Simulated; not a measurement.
# LaS (110): surface energy and levels

The task, for LaS: cut the (110) surface, relax it and get its surface energy and levels.

Program: an electronic-structure code. Level of theory: DFT r2SCAN, scalar-relativistic, plane waves, PAW. These are calculated values, not measurements.

## (1) Starting point

It takes space group Fm-3m (No. 225, cubic). Conventional cell: a = 5.889 Å, b = 5.889 Å, c = 5.889 Å, α = 90.00°, β = 90.00°, γ = 90.00°. La (site symmetry m-3m) is surrounded by 6 S at 2.94 Å. S (site symmetry m-3m) has 6 La at 2.94 Å as nearest neighbours.

Structure file:

```cif
data_structure
_symmetry_space_group_name_H-M 'P 1'
_symmetry_Int_Tables_number 1
_cell_length_a 4.1638
_cell_length_b 4.1638
_cell_length_c 4.1638
_cell_angle_alpha 60.000
_cell_angle_beta 60.000
_cell_angle_gamma 60.000
_cell_volume 51.05
loop_
_atom_site_label
_atom_site_type_symbol
_atom_site_fract_x
_atom_site_fract_y
_atom_site_fract_z
_atom_site_occupancy
La1 La 0.00000 0.00000 0.00000 1
S1 S 0.50000 0.50000 0.50000 1
```

This cell was relaxed beforehand with the same method: volume 25.52 Å³/atom, gap on the mesh none (metal).

## (2) Bulk reference on the slab's mesh

The input, input.yaml:

```yaml
crystal:
  lattice:
    - [4.1637998365, 0.0, 0.0]
    - [0.0, 5.8885021998, 0.0]
    - [2.0818999183, 2.9442510999, 2.0818999183]
  atoms:
    - { symbol: La, position: [0.0, 0.0, 0.0] }
    - { symbol: S, position: [0.0, 0.5, 0.0] }
basis:
  ecutwfc: 500
kpoints:
  mp_grid: { grid: [8, 6, 16] }
hamiltonian:
  xc: r2scan
scf:
  occupations: { method: gaussian, width: 0.1 }
output:
  forces: true
  stress: true
  eigenvalues: true
```

Run with:

```sh
> dft run input.yaml --threads 2 --pin off --max-ram 5120MiB --backend cpu --events-out ev --progress --plain --runs-dir out
```

What it wrote, cut to the lines that bear on the results:

```text
[...]
SCF converged after 6 iterations
Free energy (F): -7175.368746 eV
[...]
E sigma→0 (E₀):  -7175.366215 eV
Entropy (-TS):   -0.005062 eV (-2.531 meV/atom)
Fermi energy:    11.758567 eV
[...]
--- Forces (eV/Å), atoms counted from 1 ---
  atom   1  La     0.00000000     0.00000000     0.00000000
  atom   2  S      0.00000000     0.00000000     0.00000000
[...]
--- Stress (GPa, compression-positive) ---
        0.086840      -0.000000      -0.000000
       -0.000000       0.122673      -0.022469
       -0.000000      -0.022469      -0.188279
  P = ⅓ Tr σ = 0.0071 GPa (0.071 kbar)
--- Band table (eV; the first three rows and the last of 226) ---
  k-point 0: bands = ["-22.6928", "-5.7861", "-5.7846", "-5.7837", "-3.0012", "8.0635", "8.0644", "8.0648", "11.9304", "11.9313", "11.9314", "12.9316", "12.9331"]
[...]
```

It took 26 s on 2 threads of Intel Xeon at 2.50GHz (Skylake/Cascade Lake), shared host; peak memory 0.7 GiB.

The bulk reference has the slab's in-plane cell, mesh and smearing. Its energy with the smearing taken to zero: -3587.6831 eV/atom.

## (3) Cutting the (110) slab

Miller indices refer to the conventional cell of the relaxed bulk, Fm-3m (No. 225): a = 5.889 Å, b = 5.889 Å, c = 5.889 Å, α = 90.00°, β = 90.00°, γ = 90.00°.

Cut from the relaxed bulk: a (110) slab, 12.5 Å thick as cut, with 15 Å of vacuum; its outer planes are LaS (top) and LaS (bottom).

The slab as cut. Layers, bottom to top:

```tsv
plane	atoms per cell	height over the lowest (Å)
1	LaS	0.00
2	LaS	2.08
3	LaS	4.16
4	LaS	6.25
5	LaS	8.33
6	LaS	10.41
7	LaS	12.49
```

## (4) The slab as cut, atoms at the bulk's places

A dipole layer in the vacuum cancels the field that periodic copies would set up if the slab's two faces differ.

The input, input.yaml:

```yaml
crystal:
  lattice:
    - [4.1637998365, 0.0, 0.0]
    - [0.0, 5.8885021998, 0.0]
    - [0.0, 0.0, 27.4913995096]
  atoms:
    - { symbol: La, position: [0.5, 0.5, 0.2728125935] }
    - { symbol: S, position: [0.5, 0.0, 0.2728125935] }
    - { symbol: La, position: [0.0, 0.0, 0.348541729] }
    - { symbol: S, position: [0.0, 0.5, 0.348541729] }
    - { symbol: La, position: [0.5, 0.5, 0.4242708645] }
    - { symbol: S, position: [0.5, 0.0, 0.4242708645] }
    - { symbol: La, position: [0.0, 0.0, 0.5] }
    - { symbol: S, position: [0.0, 0.5, 0.5] }
    - { symbol: La, position: [0.5, 0.5, 0.5757291355] }
    - { symbol: S, position: [0.5, 0.0, 0.5757291355] }
    - { symbol: La, position: [0.0, 0.0, 0.651458271] }
    - { symbol: S, position: [0.0, 0.5, 0.651458271] }
    - { symbol: La, position: [0.5, 0.5, 0.7271874065] }
    - { symbol: S, position: [0.5, 0.0, 0.7271874065] }
basis:
  ecutwfc: 500
kpoints:
  mp_grid: { grid: [8, 6, 1] }
hamiltonian:
  xc: r2scan
scf:
  occupations: { method: gaussian, width: 0.1 }
output:
  forces: true
  stress: true
  eigenvalues: true
  write_density: true
  write_potential: true
  elf: true
  volumetric_format: npy
efield:
  axis: 3
  dipole_correction: true
```

Run with:

```sh
> dft run input.yaml --threads 2 --pin off --max-ram 5120MiB --backend cpu --events-out ev --progress --plain --runs-dir out
```

What it wrote:

```text
Warning: RAYON_NUM_THREADS=2 ignored (pool sized by the plan → 2); use --threads N
Engine: dft, x86_64-unknown-linux-gnu
Pseudopotentials: kind: paw
Pseudopotential: La, paw, valence charge 11, recommended cutoff 500 eV (meta_gga), La.paw
Pseudopotential: S, paw, valence charge 6, recommended cutoff 500 eV (meta_gga), S.paw
Functional definition: r2SCAN
  parameter k0 = 0.174
  parameter k1 = 0.065
  parameter a1 = 4.9479
  exchange = r2scan_x(k0 = k0, k1 = k1, a1 = a1)
  correlation = r2scan_c
Crystal: 14 atoms, lattice volume = 674.049 Å³
Basis set: ecut = 500 eV, 17183 PW (Γ), exchange–correlation on 128×180×864 points (64 copies of the dense FFT grid, shifted against one another)
Bands: 74, of which v1, the nominal top of the filled ones, is band 60 counted from 1 (59 counted from 0)
Symmetry: 4 space group operations
k-points: 20 of 48
Non-local potential: La, projectors of the file, l = 0: 3, l = 1: 2, l = 2: 2, l = 3: 3
Non-local potential: S, projectors of the file, l = 0: 2, l = 1: 2, l = 2: 2
PAW form: soft (Blöchl's): semilocal exchange-correlation on the pseudo side does not see the compensation charge
PAW frozen core: La, regenerated for the run's functional (the file was generated under x = pbe(κ = 0.804, μ = 0.2195149727645171), c = pbe(β = 0.06672455060314922))
PAW frozen core: S, regenerated for the run's functional (the file was generated under x = pbe(κ = 0.804, μ = 0.2195149727645171), c = pbe(β = 0.06672455060314922))
PAW one-centre angular grid: La, 974 points (default); XC on 160 Gauss nodes
PAW one-centre angular grid: S, 302 points (default); XC on 160 Gauss nodes
Initial density: superposition of atomic densities (neutral atoms: chi_scale 0, normalization atom), corrected by the library's trained network
Initial wavefunctions: pseudopotential atomic-orbital guess
Functional: x = r2scan, c = r2scan; τ floored in thin density (d = 2e-4 eV/Å³)
SCF iter   1: F=—  HF=-50223.738013 eV  |F-HF|=—  |Δ(HF+E_count)|=         —  Δρ=7.37e-3  dr2=7.20e-1  dr2_τ=6.20e-2  ethr=1.77e-3  p=0.000 e·Å  D=7.17e-14 V/Å  ΔV_dip=-0.00 eV  dr2_dipole=2.97e-6  V_vac-E_F(+/−)=2.43/2.43 eV  ⟨swp⟩=10.2  Hψ=8850  notcnv=0
efield: sawtooth ramp at fractional position 0.9500 (placed from the atoms, in the widest stretch of the axis that holds none; the zero of the levels goes with the place), width 0.1000; the density the first Hamiltonian is built on has a dipole p = 0.000 e·Å; the dipole correction subtracts the counter field D = 7.17e-14 V/Å, which shifts the + side's vacuum level by -0.00 eV against the − side's; the planar-averaged density in the ramp window peaks in size at 1.2e-4 e/Å³
preconditioner: auto → LDOS  [metal: Δε(μ)=0.017 eV  Ē_g=11.973 eV  σ=0.100 eV  W_gap=0.09  n_scr=100 (ndim 8)  ℏωp=14.7 eV  f_vac=0.409  D(μ)=8.33/eV (n_scr^D=30)  β→1.0]
SCF iter   2: F=—  HF=-50223.994577 eV  |F-HF|=—  |Δ(HF+E_count)|=   2.57e-1  Δρ=4.56e-3  dr2=5.05e-1  dr2_τ=9.18e-3  ethr=6.05e-4  p=0.000 e·Å  D=4.49e-5 V/Å  ΔV_dip=-0.00 eV  dr2_dipole=3.26e-6  V_vac-E_F(+/−)=2.17/2.17 eV  ⟨swp⟩=6.2  Hψ=3576  notcnv=0  defer=112
SCF iter   3: F=—  HF=-50223.973929 eV  |F-HF|=—  |Δ(HF+E_count)|=   2.06e-2  Δρ=9.15e-4  dr2=1.37e-2  dr2_τ=3.91e-4  ethr=4.25e-4  p=0.000 e·Å  D=1.81e-5 V/Å  ΔV_dip=-0.00 eV  dr2_dipole=3.76e-7  V_vac-E_F(+/−)=2.20/2.20 eV  ⟨swp⟩=4.8  Hψ=2748  notcnv=0  defer=121
SCF iter   4: F=—  HF=-50223.978844 eV  |F-HF|=—  |Δ(HF+E_count)|=   4.92e-3  Δρ=6.56e-4  dr2=1.13e-2  dr2_τ=1.07e-4  ethr=1.16e-5  p=0.000 e·Å  D=7.99e-6 V/Å  ΔV_dip=-0.00 eV  dr2_dipole=4.40e-8  V_vac-E_F(+/−)=2.18/2.18 eV  ⟨swp⟩=2.8  Hψ=2703  notcnv=0  defer=121
SCF iter   5: F=—  HF=-50223.980613 eV  |F-HF|=—  |Δ(HF+E_count)|=   1.77e-3  Δρ=2.62e-4  dr2=1.28e-3  dr2_τ=7.65e-6  ethr=9.47e-6  p=0.000 e·Å  D=2.09e-6 V/Å  ΔV_dip=-0.00 eV  dr2_dipole=1.58e-10  V_vac-E_F(+/−)=2.17/2.17 eV  ⟨swp⟩=2.0  Hψ=1766  notcnv=0  defer=121
SCF iter   6: F=—  HF=-50223.981812 eV  |F-HF|=—  |Δ(HF+E_count)|=   1.20e-3  Δρ=1.07e-4  dr2=1.39e-4  dr2_τ=5.48e-6  ethr=1.08e-6  p=0.000 e·Å  D=3.78e-7 V/Å  ΔV_dip=-0.00 eV  dr2_dipole=4.17e-10  V_vac-E_F(+/−)=2.15/2.15 eV  ⟨swp⟩=2.3  Hψ=2453  notcnv=0  defer=121
SCF iter   7: F=—  HF=-50223.981951 eV  |F-HF|=—  |Δ(HF+E_count)|=   1.39e-4  Δρ=4.49e-5  dr2=3.43e-5  dr2_τ=1.05e-6  ethr=1.17e-7  p=-0.000 e·Å  D=-5.30e-7 V/Å  ΔV_dip=0.00 eV  dr2_dipole=7.49e-11  V_vac-E_F(+/−)=2.14/2.14 eV  ⟨swp⟩=2.3  Hψ=2412  notcnv=0  defer=121
SCF iter   8: F=—  HF=-50223.982196 eV  |F-HF|=—  |Δ(HF+E_count)|=   2.45e-4  Δρ=1.25e-5  dr2=2.98e-6  dr2_τ=4.76e-8  ethr=2.88e-8  p=-0.000 e·Å  D=-2.30e-7 V/Å  ΔV_dip=0.00 eV  dr2_dipole=1.07e-11  V_vac-E_F(+/−)=2.13/2.13 eV  ⟨swp⟩=2.4  Hψ=2543  notcnv=0  defer=121
SCF iter   9: F=—  HF=-50223.982199 eV  |F-HF|=—  |Δ(HF+E_count)|=   3.13e-6  Δρ=6.73e-6  dr2=7.43e-7  dr2_τ=1.40e-8  ethr=2.51e-9  p=-0.000 e·Å  D=-2.98e-7 V/Å  ΔV_dip=0.00 eV  dr2_dipole=2.21e-11  V_vac-E_F(+/−)=2.13/2.13 eV  ⟨swp⟩=2.8  Hψ=2540  notcnv=0  defer=121
SCF iter  10: F=—  HF=-50223.982200 eV  |F-HF|=—  |Δ(HF+E_count)|=   4.20e-7  Δρ=3.10e-6  dr2=1.02e-7  dr2_τ=2.68e-9  ethr=6.24e-10  p=-0.000 e·Å  D=-8.70e-8 V/Å  ΔV_dip=0.00 eV  dr2_dipole=1.14e-13  V_vac-E_F(+/−)=2.13/2.13 eV  ⟨swp⟩=2.8  Hψ=2483  notcnv=0  defer=121
SCF iter  11: F=-50223.982200 eV  HF=-50223.982200 eV  |F-HF|=4.68e-8  |Δ(HF+E_count)|=   2.37e-7  Δρ=1.17e-6  dr2=2.26e-8  dr2_τ=3.40e-10  ethr=8.40e-11  p=-0.000 e·Å  D=-7.80e-8 V/Å  ΔV_dip=0.00 eV  dr2_dipole=7.49e-12  V_vac-E_F(+/−)=2.13/2.13 eV  ⟨swp⟩=27.6  Hψ=14286  notcnv=0
WARN: efield: at this solve's end the planar-averaged density reaches 2.62e-5 e/Å³ inside the ramp window [0.9136, 0.0864] (bound 1e-5 e/Å³); the window's nearer edge stands 5.13 Å from this solve's nearest atom along the axis. Its work functions, free energy, forces, stress, dipole, levels and responses can be off, and this figure does not tell by how much. A short vacuum, a low `basis.ecutwfc` or `basis.ecutrho_ratio` and negative occupations (`scf.occupations.method`) can put density there. See the manual's quickstart, § The vacuum guard
SCF 1 converged in 11 iterations: F = -50223.982200 eV  dr2 = 2.26e-8
WARN: The output density's exchange-correlation potential varies sharply where the density is thin. Do not read a vacuum level from v_tot or v_xc, or from such a field of the output density. On a cell that repeats whose density bears no net charge and no dipole along the vacuum's axis use v_es (v_loc + v_h of the components); under efield.dipole_correction with no amplitude use v_es + v_field, which holds any external_charges[].barrier, or the levels of the report's work_function block, which leave it out; under a non-zero efield.amplitude the vacuum is tilted and has no level; on a cell that repeats and bears such a dipole with no correction it is tilted too, and efield.dipole_correction with no amplitude gives each side of its ramp a level where efield: is served; in a cell that repeats whose density bears a net charge (total_charge, or a fill off its count) it is curved and has none; of a slab under crystal.periodic whose density bears no net charge use v_es, which has a level on each side, short of where the two are joined; of another it falls or rises all the way out and has none; of a slab beside external_charges read slab_vacuum_level instead, which it has where they leave it neutral. The grid or the basis barely resolves most such structure, and the values can differ between equally converged runs; as a rule a tighter scf.convergence.dr2_threshold does not remove it. Where the density itself ripples (under the LDA too) a higher basis.ecutwfc lessens it. The files hold the spikes' plane waves up to the density's cutoff. Files: v_tot_of_output_density and the like, and their columns of v_z.tsv (output.write_potential); v_xc_of_output_density and the like, and their columns of v_comp_z.tsv (output.write_potential_components). Measured: with its Gaussian average of σ = 0.25 Å subtracted twice, the exchange-correlation potential is over 0.1 eV at 20237 of the grid points where the equally averaged density (valence and model cores) is under 1e-3 e/Å³, and 3.68 eV at the most among them, at an averaged density of 1.6e-6 e/Å³. The input density's (outcome.potential() and, of a run that writes arrays, v_tot and v_xc) is over 0.1 eV, so measured, at 14019 points of its own thin density, 4.62 eV at the most. See output.write_potential in the manual, Limitations
SCF converged after 11 iterations
Free energy (F): -50223.982200 eV
Harris-Foulkes:  -50223.982200 eV  (|F-HF|=4.68e-8)
Internal energy: -50223.937917 eV  (E = F + TS)
E sigma→0 (E₀):  -50223.960058 eV
Entropy (-TS):   -0.044283 eV (-3.163 meV/atom)
Fermi energy:    5.224872 eV
Dipole field:    D = 0.000002 V/Å  (p = 0.000007 e·Å, saw-weighted, corrected)
Work function:   Φ+ = 2.1271 eV   Φ− = 2.1274 eV
Levels:          The Fermi level and band energies are counted from a zero that moves with the ramp; work functions are not
Vacuum region:   at the solve's end the planar-averaged density reaches 2.62e-5 e/Å³ inside the ramp window [0.9136, 0.0864] (bound 1e-5 e/Å³)
--- Per-component energies (eV) ---
  E_band       = -1004.081269
  E_kinetic    = 2093.547049
  E_local      = -56185.824349  (includes V_loc(G=0)·N_el)
  E_nonlocal   = 858.941834
  E_hartree    = 27205.190804
  E_xc         = -1571.639129
  E_vxc        = -1788.435265  (∫ρ·V_xc dr)
  E_paw        = -42333.939522  (= ΣΔE_a)
  E_vpaw       = -480.130906  (= ΣTr[D̂ρ^β])
  E_aug_tail   = 0.000007  (compensation charges beyond the density's cutoff)
  E_vtau       = 87.475165  (kinetic-family band-sum trace: ∫τ·v_τ [+ j·A + Jᵃ·Aᵃ] dr)
  E_efield     = 0.000000  (sawtooth field / dipole correction)
  E_vefield    = 0.000000  (∫n·V_field dr)
  E_ewald      = 19710.074170
  E_core_change = -0.288780  (= ΣΔE_core)
  E_smearing   = -0.044283  (= −TS)
  E_closure    = 0.000000  (closes the sum)
  Σ components = -50223.982200   (vs F -50223.982200, Δ=0.00e0)
--- Forces (eV/Å), atoms counted from 1 ---
  atom   1  La     0.00000000    -0.00000000     0.72172343
  atom   2  S      0.00000000    -0.00000000    -0.04323408
  atom   3  La     0.00000000     0.00000000    -0.18338365
  atom   4  S      0.00000000    -0.00000000    -0.39545425
  atom   5  La    -0.00000000     0.00000000    -0.15613407
  atom   6  S     -0.00000000     0.00000000    -0.00357915
  atom   7  La     0.00000000     0.00000000    -0.00000027
  atom   8  S     -0.00000000     0.00000000    -0.00000029
  atom   9  La     0.00000000    -0.00000000     0.15613442
  atom  10  S      0.00000000    -0.00000000     0.00357922
  atom  11  La     0.00000000    -0.00000000     0.18338414
  atom  12  S      0.00000000    -0.00000000     0.39545522
  atom  13  La    -0.00000000     0.00000000    -0.72172377
  atom  14  S      0.00000000    -0.00000000     0.04323321
  max |Σ_I F_I| component: 9.32e-8 eV/Å
--- Stress (GPa, compression-positive) ---
       -0.559919       0.000000       0.000000
        0.000000      -1.441597       0.000000
        0.000000       0.000000      -0.710808
  P = ⅓ Tr σ = -0.9041 GPa (-9.041 kbar)
--- Band table (eV; the first three rows and the last of 20) ---
  k-point 0: bands = ["-29.7917", "-29.7917", "-29.1985", "-29.1680", "-29.1362", "-29.1196", "-29.1144", "-13.4268", "-13.4010", "-13.1504", "-13.1484", "-13.0630", "-12.9874", "-12.8943", "-12.8885", "-12.8882", "-12.7520", "-12.7449", "-12.6855", "-12.5797", "-12.5170", "-12.4423", "-12.4327", "-12.4256", "-12.3388", "-12.3388", "-12.2976", "-12.2932", "-9.3890", "-9.2400", "-9.0334", "-8.7828", "-8.6279", "-8.1942", "-8.1405", "-0.2808", "-0.1408", "0.2493", "0.2906", "0.4218", "0.6052", "0.6741", "0.9943", "0.9972", "1.0049", "1.0310", "1.0536", "1.1777", "1.1960", "1.4086", "1.5795", "1.8351", "1.9017", "1.9061", "2.1363", "2.2307", "3.6868", "4.4468", "4.9950", "5.2250", "5.3454", "5.3691", "5.4698", "5.5048", "5.5770", "5.7771", "5.8578", "5.8893", "6.1045", "6.1537", "6.2419", "6.3990", "6.4014", "6.4089"]
  k-point 1: bands = ["-29.7914", "-29.7914", "-29.1927", "-29.1647", "-29.1362", "-29.1228", "-29.1199", "-13.4704", "-13.4373", "-13.2247", "-13.1971", "-13.1308", "-13.0890", "-12.9152", "-12.8863", "-12.8861", "-12.7399", "-12.7057", "-12.6138", "-12.5240", "-12.5026", "-12.4938", "-12.4179", "-12.3822", "-12.3660", "-12.3397", "-12.3086", "-12.3069", "-9.2463", "-9.1166", "-8.9167", "-8.6730", "-8.5269", "-8.0917", "-8.0409", "-0.3587", "-0.2345", "0.1773", "0.2604", "0.3908", "0.4360", "0.6429", "0.7109", "0.7471", "0.7565", "0.8690", "0.9619", "0.9637", "0.9875", "1.1623", "1.4789", "1.4955", "1.5627", "1.7939", "2.0933", "2.1856", "3.7568", "4.4839", "4.9800", "5.2630", "5.4152", "5.5256", "5.5273", "5.7327", "5.7425", "5.7808", "5.9733", "6.0297", "6.0972", "6.2766", "6.2935", "6.3211", "6.3739", "6.4434"]
  k-point 2: bands = ["-29.7907", "-29.7906", "-29.1772", "-29.1557", "-29.1363", "-29.1348", "-29.1315", "-13.5545", "-13.5031", "-13.3710", "-13.2934", "-13.1990", "-13.1792", "-12.9884", "-12.8819", "-12.8818", "-12.7974", "-12.7019", "-12.5073", "-12.4742", "-12.4628", "-12.4463", "-12.3963", "-12.3795", "-12.3524", "-12.3511", "-12.3408", "-12.3317", "-8.9731", "-8.8587", "-8.6788", "-8.4452", "-8.3153", "-7.8778", "-7.8319", "-0.5712", "-0.5039", "-0.0871", "-0.0815", "0.1178", "0.2020", "0.2665", "0.3084", "0.3313", "0.3519", "0.5827", "0.6582", "0.6855", "0.8267", "0.8998", "1.0406", "1.0982", "1.4807", "1.7067", "2.0127", "2.1022", "3.9595", "4.5827", "4.8141", "5.3043", "5.3759", "5.6848", "5.7076", "6.0353", "6.1218", "6.2507", "6.2664", "6.3028", "6.3118", "6.3333", "6.3803", "6.3873", "6.4161", "6.4411"]
  k-point 19: bands = ["-29.7679", "-29.7679", "-29.1318", "-29.1296", "-29.1203", "-29.1190", "-29.1129", "-13.5413", "-13.4842", "-13.4526", "-13.3570", "-13.2545", "-13.2290", "-13.2250", "-13.2227", "-12.9998", "-12.9554", "-12.7065", "-12.6959", "-12.6816", "-12.6596", "-12.5135", "-12.5009", "-12.4862", "-12.4571", "-12.3856", "-12.3851", "-12.3849", "-8.8053", "-8.6978", "-8.5422", "-8.3138", "-8.2014", "-7.7106", "-7.6714", "-0.7295", "-0.6819", "-0.2990", "-0.2627", "-0.0271", "0.1071", "0.1711", "0.1731", "0.2559", "0.2962", "0.4679", "0.4812", "0.5580", "0.6642", "0.7560", "0.8459", "0.8602", "1.2544", "1.3537", "1.6060", "1.6270", "5.7378", "5.7894", "5.8490", "5.8650", "5.8856", "6.0111", "6.0227", "6.1306", "6.1667", "6.1943", "6.2816", "6.2847", "6.2976", "6.3787", "6.3789", "6.4476", "6.4483", "6.4667"]
```

It took 5.3 min on 2 threads of Intel Xeon at 2.50GHz (Skylake/Cascade Lake), shared host; peak memory 2.5 GiB.

From the log: work function 2.13 eV.

Density in a lattice plane of the grid's cell (edges 5.89 and 27.49 Å, at 0.500 of the third edge), which holds La and S.

Ten even steps from '0' (0.00 e/Å³) to '9' (1.65 e/Å³):
```
000000
000000
000000
000000
622922
511811
000000
612921
612921
000000
612921
612921
000000
511811
622922
000000
000000
000000
000000
000000
```
Columns run along the first of these edges and rows up along the second, over one cell in 6 and 20 even steps from the bottom left corner. Atoms in the plane (fractional): La at (0.50, 0.27), S at (0.00, 0.27), La at (0.50, 0.42), S at (0.00, 0.42), La at (0.50, 0.58), S at (0.00, 0.58), La at (0.50, 0.73), S at (0.00, 0.73).

ELF in the same plane.

Ten even steps from ' ' (0.00) to '@' (0.83):
```
            
            
            
==::      ::
@@@@##@@##@@
@@%%++@@++%%
  ..........
@@@@**@@**@@
@@%%++@@++%%
  ....  ....
@@%%++@@++%%
@@@@**@@**@@
  ..........
@@%%++@@++%%
@@@@##@@##@@
==::      ::
            
            
            
            
```
Columns run along the first of these edges and rows up along the second, over one cell in 6 and 20 even steps from the bottom left corner. Atoms in the plane (fractional): La at (0.50, 0.27), S at (0.00, 0.27), La at (0.50, 0.42), S at (0.00, 0.42), La at (0.50, 0.58), S at (0.00, 0.58), La at (0.50, 0.73), S at (0.00, 0.73).

Both are smooth fields of the valence electrons: close to the nuclei they are not physical.

The highest ELF values outside the cores: 0.88 in the shell around S, 0.8 Å from S; 0.60 outside the outer layer, 2.5 Å from La.

[end of part 1 of 2]
